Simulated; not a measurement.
# As2H (quartet): the correlation ladder at distance As1–As2 = 1.952 Å, cc-pVDZ, part 2 of 2

Gaussian basis; cc-pVDZ, core rule «outside noble gas», up to 28 orbitals frozen. Earlier steps stand in the parts before.

**8. CCSDT(Q) on UHF**

in.yaml

```yaml
crystal:
  periodic: [false, false, false]
  atoms:
    - {symbol: As, position_ang: [0.000000, -0.028819, 0.968754]}
    - {symbol: As, position_ang: [0.000000, 0.008657, -0.982886]}
    - {symbol: H, position_ang: [0.000000, 1.498651, 1.050454]}
basis:
  gaussian: {orbitals: cc-pVDZ}
magnetization: {spin_polarized: true, initial_magnetization: 3}
correlation: {method: ccsdt_q, electrons: outside_noble_gas}
```

Command:

```bash
dft run in.yaml --threads 1 --pin off --events-out ev --progress --plain --max-ram 2393MiB
```

Standard output (excerpt; [...] marks lines left out):

```text
Functional definition: HF
  name "HF"
  cite "Fock, Z. Phys. 61, 126 (1930) doi:10.1007/BF01340294"
  parent pbe
[...]
1186 factors; integrals over basis functions are off by at most 1.6e-7 eV
[...]
mean field -121602.05181308 eV, -4468.7929792996 hartree, gradient 1.1e-6 eV, S^2 3.781242; 9 other end points of the search recorded, 0 dependent functions left out
determinant -121602.05181308 eV, -4468.7929792996 hartree, with singles and doubles -121607.01410148 eV, -4468.9753400347 hartree
determinant -121601.46695824 eV, -4468.7714862807 hartree, with singles and doubles -121606.80564379 eV, -4468.9676793558 hartree
determinant -121599.06041668 eV, -4468.6830475095 hartree, with singles and doubles -121604.19302677 eV, -4468.8716674513 hartree
determinant -121598.95395877 eV, -4468.6791352536 hartree, with singles and doubles -121604.23478142 eV, -4468.8732019065 hartree
determinant -121602.05181308 eV, -4468.7929792996 hartree, with singles and doubles -121607.01424437 eV, -4468.9753452859 hartree
determinant -121601.46695824 eV, -4468.7714862807 hartree, with singles and doubles -121606.80578204 eV, -4468.9676844366 hartree
28 core orbitals not correlated: weight in the atoms' cores, before any rotation towards them, 0.999 or more for the frozen orbitals, at most 0.001 for the correlated occupied ones
reference -121602.05181308 eV, -4468.7929792996 hartree; 7, 4 occupied and 24, 27 virtual orbitals, 1186 factors
second order -4.11576973 eV of doubles, -0.00000000 eV of singles
cycle   1  -4.71831802 eV  change   -6.0e-1 eV  update   7.1e-2
[...]
cycle  17  -5.11323603 eV  change   -6.3e-7 eV  update   6.4e-7
perturbative correction -0.00748902 eV, -0.0002752163 hartree
Total energy: -121607.17253813 eV, -4468.9811624741 hartree
```

Run time: 77 s. Hardware: 1 thread of AMD EPYC, shared host; peak memory 0.27 GiB.

From the report: ⟨S²⟩ of the determinant 3.781 (pure quartet: 3.75); correlation -5.1207 eV; T1 0.017; largest double amplitude 0.06.

**9. CASSCF and MRCISD+Q, 5 electrons in 5 orbitals**

in.yaml: that of step 8 with these lines changed.

```diff
@@ -8,3 +8,3 @@
   gaussian: {orbitals: cc-pVDZ}
-magnetization: {spin_polarized: true, initial_magnetization: 3}
-correlation: {method: ccsdt_q, electrons: outside_noble_gas}
+magnetization: {spin_polarized: false, initial_magnetization: 3}
+correlation: {method: fic_mrcisd_q, electrons: outside_noble_gas, active_space: {window: {electrons: 5, orbitals: 5}}}
```

Launched as before.

Standard output (excerpt; [...] marks lines left out):

```text
Functional definition: HF
  name "HF"
  cite "Fock, Z. Phys. 61, 126 (1930) doi:10.1007/BF01340294"
  parent pbe
[...]
701 factors; integrals over basis functions are off by at most 1.2e-3 eV
[...]
mean field -121601.80245224 eV, -4468.7838154577 hartree, gradient 2.3e-6 eV, S^2 3.750000; 6 other end points of the search recorded, 0 dependent functions left out
reference -121601.80245224 eV, -4468.7838154577 hartree; 35, 32 occupied and 24, 27 virtual orbitals, 701 factors
state -121602.25511861 eV, -4468.8004506401 hartree
contracted CI cycle   1: correlation 0.00000000 eV, 0.0000000000 hartree, residual 1.51e1 eV
contracted CI cycle   2: correlation -4.32375880 eV, -0.1588952050 hartree, residual 2.39e0 eV
contracted CI cycle   3: correlation -4.44048055 eV, -0.1631846503 hartree, residual 5.96e-1 eV
contracted CI cycle   4: correlation -4.44844824 eV, -0.1634774574 hartree, residual 2.02e-1 eV
contracted CI cycle   5: correlation -4.44938741 eV, -0.1635119714 hartree, residual 7.13e-2 eV
contracted CI cycle   6: correlation -4.44950604 eV, -0.1635163311 hartree, residual 2.67e-2 eV
contracted CI cycle   7: correlation -4.44952233 eV, -0.1635169296 hartree, residual 9.92e-3 eV
contracted CI cycle   8: correlation -4.44952471 eV, -0.1635170170 hartree, residual 4.12e-3 eV
contracted CI cycle   9: correlation -4.44952512 eV, -0.1635170321 hartree, residual 1.79e-3 eV
contracted CI cycle  10: correlation -4.44952519 eV, -0.1635170348 hartree, residual 6.95e-4 eV
state -121602.25511861 eV, -4468.8004506401 hartree; corrected -121607.13379186 eV, -4468.9797385749 hartree
Total energy: -121607.13379186 eV, -4468.9797385749 hartree
```

Wall time 29 s (1 thread of AMD EPYC, shared host).

From the report: 13 determinants; active occupations 1.97, 1.00, 1.00, 1.00, 0.03.

**10. CASSCF and NEVPT2, 5 electrons in 5 orbitals**

in.yaml: that of step 9 with these lines changed.

```diff
@@ -9,2 +9,2 @@
 magnetization: {spin_polarized: false, initial_magnetization: 3}
-correlation: {method: fic_mrcisd_q, electrons: outside_noble_gas, active_space: {window: {electrons: 5, orbitals: 5}}}
+correlation: {method: sc_nevpt2, electrons: outside_noble_gas, active_space: {window: {electrons: 5, orbitals: 5}}}
```

The command is unchanged.

Standard output:

```text
Functional definition: HF
  name "HF"
  cite "Fock, Z. Phys. 61, 126 (1930) doi:10.1007/BF01340294"
  parent pbe
  exchange = exact_x
  correlation = 0
701 factors; integrals over basis functions are off by at most 1.2e-3 eV
mean field evaluation 1: about -121600.6898 eV, gradient 7.3e0 eV
mean field evaluation 2: about -121600.6926 eV, gradient 7.3e0 eV
mean field evaluation 4: about -121601.1810 eV, gradient 1.4e0 eV
mean field evaluation 8: about -121601.1991 eV, gradient 3.2e-3 eV
mean field evaluation 16: about -121601.1991 eV, gradient 4.6e-3 eV
mean field evaluation 32: about -121601.8024 eV, gradient 1.3e-2 eV
mean field -121601.80245224 eV, -4468.7838154577 hartree, gradient 2.3e-6 eV, S^2 3.750000; 6 other end points of the search recorded, 0 dependent functions left out
reference -121601.80245224 eV, -4468.7838154577 hartree; 35, 32 occupied and 24, 27 virtual orbitals, 701 factors
state -121602.25511861 eV, -4468.8004506401 hartree
state -121602.25511861 eV, -4468.8004506401 hartree; corrected -121606.24017449 eV, -4468.9468987424 hartree
Total energy: -121606.24017449 eV, -4468.9468987424 hartree
```

Wall time 27 s (1 thread of AMD EPYC, shared host).

From the report: 13 determinants; active occupations 1.97, 1.00, 1.00, 1.00, 0.03.

**11. CASSCF and MRCISD+Q, 11 electrons in 9 orbitals**

in.yaml: that of step 10 with these lines changed.

```diff
@@ -9,2 +9,2 @@
 magnetization: {spin_polarized: false, initial_magnetization: 3}
-correlation: {method: sc_nevpt2, electrons: outside_noble_gas, active_space: {window: {electrons: 5, orbitals: 5}}}
+correlation: {method: fic_mrcisd_q, electrons: outside_noble_gas, active_space: {window: {electrons: 11, orbitals: 9}, shells: [{species: As, l: s, shell: 4}, {species: As, l: p, shell: 4}, {species: H, l: s, shell: 1}]}}
```

The command is unchanged.

Standard output (excerpt; [...] marks lines left out):

```text
Functional definition: HF
  name "HF"
  cite "Fock, Z. Phys. 61, 126 (1930) doi:10.1007/BF01340294"
  parent pbe
[...]
1186 factors; integrals over basis functions are off by at most 1.6e-7 eV
[...]
mean field -121601.80267615 eV, -4468.7838236863 hartree, gradient 1.5e-6 eV, S^2 3.750000; 6 other end points of the search recorded, 0 dependent functions left out
reference -121601.80267615 eV, -4468.7838236863 hartree; 35, 32 occupied and 24, 27 virtual orbitals, 1186 factors
state -121602.77945417 eV, -4468.8197196164 hartree
contracted CI cycle   1: correlation 0.00000000 eV, 0.0000000000 hartree, residual 1.45e1 eV
contracted CI cycle   2: correlation -3.88336179 eV, -0.1427109136 hartree, residual 2.66e0 eV
contracted CI cycle   3: correlation -4.01348909 eV, -0.1474930037 hartree, residual 4.72e-1 eV
contracted CI cycle   4: correlation -4.01775109 eV, -0.1476496293 hartree, residual 1.10e-1 eV
contracted CI cycle   5: correlation -4.01797076 eV, -0.1476577021 hartree, residual 2.59e-2 eV
contracted CI cycle   6: correlation -4.01798237 eV, -0.1476581285 hartree, residual 5.76e-3 eV
contracted CI cycle   7: correlation -4.01798293 eV, -0.1476581494 hartree, residual 1.30e-3 eV
contracted CI cycle   8: correlation -4.01798296 eV, -0.1476581504 hartree, residual 2.98e-4 eV
state -121602.77945417 eV, -4468.8197196164 hartree; corrected -121607.13464375 eV, -4468.9797698813 hartree
Total energy: -121607.13464375 eV, -4468.9797698813 hartree
Checks for a lower state left out: starts, orbital_swaps
```

Wall time 39 s (1 thread of AMD EPYC, shared host); peak memory 0.36 GiB.

From the report: 2,212 determinants; active occupations 2.00, 1.99, 1.98, 1.97, 1.00, 1.00, 1.00, 0.03, 0.02.

**12. CASSCF and NEVPT2, 11 electrons in 9 orbitals**

in.yaml

```yaml
crystal:
  periodic: [false, false, false]
  atoms:
    - {symbol: As, position_ang: [0.000000, -0.028819, 0.968754]}
    - {symbol: As, position_ang: [0.000000, 0.008657, -0.982886]}
    - {symbol: H, position_ang: [0.000000, 1.498651, 1.050454]}
basis:
  gaussian: {orbitals: cc-pVDZ}
magnetization: {spin_polarized: false, initial_magnetization: 3}
correlation: {method: sc_nevpt2, electrons: outside_noble_gas, active_space: {window: {electrons: 11, orbitals: 9}, shells: [{species: As, l: s, shell: 4}, {species: As, l: p, shell: 4}, {species: H, l: s, shell: 1}]}}
```

Launched as before.

Standard output (excerpt; [...] marks lines left out):

```text
Functional definition: HF
  name "HF"
  cite "Fock, Z. Phys. 61, 126 (1930) doi:10.1007/BF01340294"
  parent pbe
[...]
1186 factors; integrals over basis functions are off by at most 1.6e-7 eV
[...]
mean field -121601.80267615 eV, -4468.7838236863 hartree, gradient 1.5e-6 eV, S^2 3.750000; 6 other end points of the search recorded, 0 dependent functions left out
reference -121601.80267615 eV, -4468.7838236863 hartree; 35, 32 occupied and 24, 27 virtual orbitals, 1186 factors
state -121602.77945417 eV, -4468.8197196164 hartree
state -121602.77945417 eV, -4468.8197196164 hartree; corrected -121606.14675058 eV, -4468.9434654771 hartree
Total energy: -121606.14675058 eV, -4468.9434654771 hartree
Checks for a lower state left out: starts, orbital_swaps
```

Wall time 32 s (1 thread of AMD EPYC, shared host).

From the report: 2,212 determinants; active occupations 2.00, 1.99, 1.98, 1.97, 1.00, 1.00, 1.00, 0.03, 0.02.

**13. How many determinants matter**

Natural occupations of the CASSCF valence state about the gap (report; correlated orbitals 2 to 9): 1.992, 1.983, 1.969, 1.002, 1.002, 0.999, 0.034, 0.023. The count of effectively unpaired electrons, Σ n²(2 − n)², is 3.01; a single determinant of this spin has 3.

**14. The ladder**

The yardstick is UCCSDT(Q), where the cluster series has nearly closed. Rows without a time come out of other runs: HF, MP2 and CCSD of CCSD(T), CCSDT of CCSDT(Q), CASSCF and MRCISD of the multireference runs. The times of RCCSD(T), UCCSD(T) include forces.

Differences are taken before rounding.

```csv
method,energy from the lowest RHF (meV),from UCCSDT(Q) (meV),time
RHF,0.0,+5370.1,
UHF,-249.1,+5121.0,
RMP2,-4402.0,+968.1,
UMP2,-4364.9,+1005.2,
RCCSD,-5196.3,+173.8,
UCCSD,-5211.6,+158.5,
RCCSD(T),-5329.0,+41.1,50 s
UCCSD(T),-5339.4,+30.7,45 s
BCCD(T),-5329.4,+40.7,43 s
RCCSDT,-5351.7,+18.4,
UCCSDT,-5362.6,+7.5,
RCCSDT(Q),-5359.4,+10.7,96 s
UCCSDT(Q),-5370.1,0,77 s
CASSCF pair,-452.7,+4917.4,
NEVPT2 pair,-4437.7,+932.4,27 s
MRCISD pair,-4902.2,+467.9,
MRCISD+Q pair,-5331.3,+38.7,29 s
CASSCF valence,-977.0,+4393.1,
NEVPT2 valence,-4344.3,+1025.8,32 s
MRCISD valence,-4995.0,+375.1,
MRCISD+Q valence,-5332.2,+37.9,39 s
```

Among the levels timed on like hardware and quicker than the yardstick, those that no quicker one beats, quickest first: NEVPT2 pair (27 s, +932.4 meV); MRCISD+Q pair (29 s, +38.7 meV); MRCISD+Q valence (39 s, +37.9 meV); UCCSD(T) (45 s, +30.7 meV).

Not comparable, so not listed: CISD (they don't share determinant, frozen orbitals or solution with the rows shown, or repeat one).

**15. What came out**

What follows sums up all 2 parts.

```
                         quantity                                                                                    value
   UCCSDT(Q) below the RHF energy                                                                               -5.3701 eV
              RMP2 from UCCSDT(Q)                                                                               +968.1 meV
              UMP2 from UCCSDT(Q)                                                                              +1005.2 meV
             RCCSD from UCCSDT(Q)                                                                               +173.8 meV
          RCCSD(T) from UCCSDT(Q)                                                                                +41.1 meV
          UCCSD(T) from UCCSDT(Q)                                                                                +30.7 meV
         RCCSDT(Q) from UCCSDT(Q)                                                                                +10.7 meV
       NEVPT2 pair from UCCSDT(Q)                                                                               +932.4 meV
     MRCISD+Q pair from UCCSDT(Q)                                                                                +38.7 meV
    NEVPT2 valence from UCCSDT(Q)                                                                              +1025.8 meV
levels within 1 kcal/mol (43 meV)  RCCSD(T), UCCSD(T), BCCD(T), RCCSDT, UCCSDT, RCCSDT(Q), MRCISD+Q pair, MRCISD+Q valence
                    T1 diagnostic                                                                                    0.021
   effectively unpaired electrons                                                                                     3.01
```

RCCSD(T) misses by +41.1 meV, 0.8 % of the correlation energy. One determinant dominates. Of the multireference levels listed MRCISD+Q valence comes nearest in total energy (+37.9 meV), which doesn't show that its space is the better one. These misses are within one basis, not against nature; the frozen cores of restricted and unrestricted runs differ, which can shift their rows.

For cost: UCCSD(T) gets within 30.7 meV in 45 s, where UCCSDT(Q) took 77 s; the quickest level in the cost chart, NEVPT2 pair, takes 27 s and misses by 932.4 meV.
